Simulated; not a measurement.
# La3Sc3F: a trial structure relaxed

Aim: relax a trial structure of La3Sc3F and see where it ends.

Computed with an electronic-structure code (DFT PBE, scalar-relativistic, plane waves, PAW, unless a step's input says otherwise).

### 1 The structure to begin with

The structure is cubic, space group Pm-3m (No. 221). The conventional cell has a = 5.523 Å, b = 5.523 Å, c = 5.523 Å, α = 90.00°, β = 90.00°, γ = 90.00°. La (site symmetry 4/mmm) is surrounded by 4 Sc at 2.76 Å. Sc (site symmetry 4/mmm) has 4 La at 2.76 Å and 2 F at 2.76 Å as nearest neighbours. F (site symmetry m-3m) has 6 Sc at 2.76 Å as nearest neighbours.

Coordinates:

```cif
data_structure
_symmetry_space_group_name_H-M 'Pm-3m'
_symmetry_Int_Tables_number 221
_cell_length_a 5.5226
_cell_length_b 5.5226
_cell_length_c 5.5226
_cell_angle_alpha 90.000
_cell_angle_beta 90.000
_cell_angle_gamma 90.000
_cell_volume 168.44
loop_
_atom_site_label
_atom_site_type_symbol
_atom_site_symmetry_multiplicity
_atom_site_Wyckoff_symbol
_atom_site_fract_x
_atom_site_fract_y
_atom_site_fract_z
_atom_site_occupancy
La1 La 3 d 0.00000 0.50000 0.00000 1
Sc1 Sc 3 c 0.00000 0.50000 0.50000 1
F1 F 1 b 0.50000 0.50000 0.50000 1
```

Recipe of the guess: species swapped into a database cell of Ce3GaBr3 (Pm-3m, No. 221), with Sc on the Ce sites, F on the Ga sites and La on the Br sites. The dimensions are guesses.

### 2 The guess as it stands, on a coarse mesh

File input.yaml:

```yaml
crystal:
  lattice:
    - [5.52264257, 0.0, 0.0]
    - [0.0, 5.52264257, 0.0]
    - [0.0, 0.0, 5.52264257]
  atoms:
    - { symbol: La, position: [0.0, 0.5, 0.0] }
    - { symbol: La, position: [0.5, 0.0, 0.0] }
    - { symbol: La, position: [0.0, 0.0, 0.5] }
    - { symbol: Sc, position: [0.0, 0.5, 0.5] }
    - { symbol: Sc, position: [0.5, 0.5, 0.0] }
    - { symbol: Sc, position: [0.5, 0.0, 0.5] }
    - { symbol: F, position: [0.5, 0.5, 0.5] }
basis:
  ecutwfc: 420
kpoints:
  mp_grid: { grid: [4, 4, 4] }
hamiltonian:
  xc: pbe
scf:
  occupations: { method: gaussian, width: 0.1 }
  lower_state_search: "off"
output:
  forces: true
  stress: true
  eigenvalues: true
```

The run is started by

```bash
dft run input.yaml --threads 1 --pin off --max-ram 2048MiB --backend cpu --events-out ev --progress --plain --runs-dir out
```

Output, shortened:

```text
Warning: RAYON_NUM_THREADS=1 ignored (pool sized by the plan → 1); use --threads N
[...]
Pseudopotentials: kind: paw
Pseudopotential: La, paw, valence charge 11, recommended cutoff 420 eV (normal), La.paw
Pseudopotential: Sc, paw, valence charge 11, recommended cutoff 420 eV (normal), Sc.paw
Pseudopotential: F, paw, valence charge 7, recommended cutoff 420 eV (normal), F.paw
Functional definition: PBE
[...]
Crystal: 7 atoms, lattice volume = 168.438 Å³
Basis set: ecut = 420 eV, 3287 PW (Γ), exchange–correlation on 80×80×80 points (8 copies of the dense FFT grid, shifted against one another)
Bands: 44, of which v1, the nominal top of the filled ones, is band 37 counted from 1 (36 counted from 0)
Symmetry: 48 space group operations
[...]
Free energy (F): -25959.892581 eV
[...]
E sigma→0 (E₀):  -25959.871497 eV
Entropy (-TS):   -0.042168 eV (-6.024 meV/atom)
Fermi energy:    11.629814 eV
[...]
--- Forces (eV/Å), atoms counted from 1 ---
  atom   1  La     0.00000000    -0.00000000     0.00000000
  atom   2  La    -0.00000000    -0.00000000    -0.00000000
  atom   3  La     0.00000000     0.00000000     0.00000000
  atom   4  Sc     0.00000000    -0.00000000     0.00000000
  atom   5  Sc     0.00000000    -0.00000000    -0.00000000
  atom   6  Sc     0.00000000    -0.00000000    -0.00000000
  atom   7  F      0.00000000    -0.00000000     0.00000000
[...]
--- Stress (GPa, compression-positive) ---
        8.105590      -0.000000       0.000000
       -0.000000       8.105590      -0.000000
        0.000000       0.000000       8.105590
  P = ⅓ Tr σ = 8.1056 GPa (81.056 kbar)
--- Band table (eV; the first three rows and the last of 10) ---
[...]
```

It took 6.4 s on 1 thread of Arm Neoverse V1, shared host; peak memory 0.44 GiB.

The probe gives pressure 8.1 GPa, largest force 0.00 eV/Å, gap on this mesh none (metal). A guess like this is first relaxed loosely on the coarse mesh.

[end of part 1 of 4]
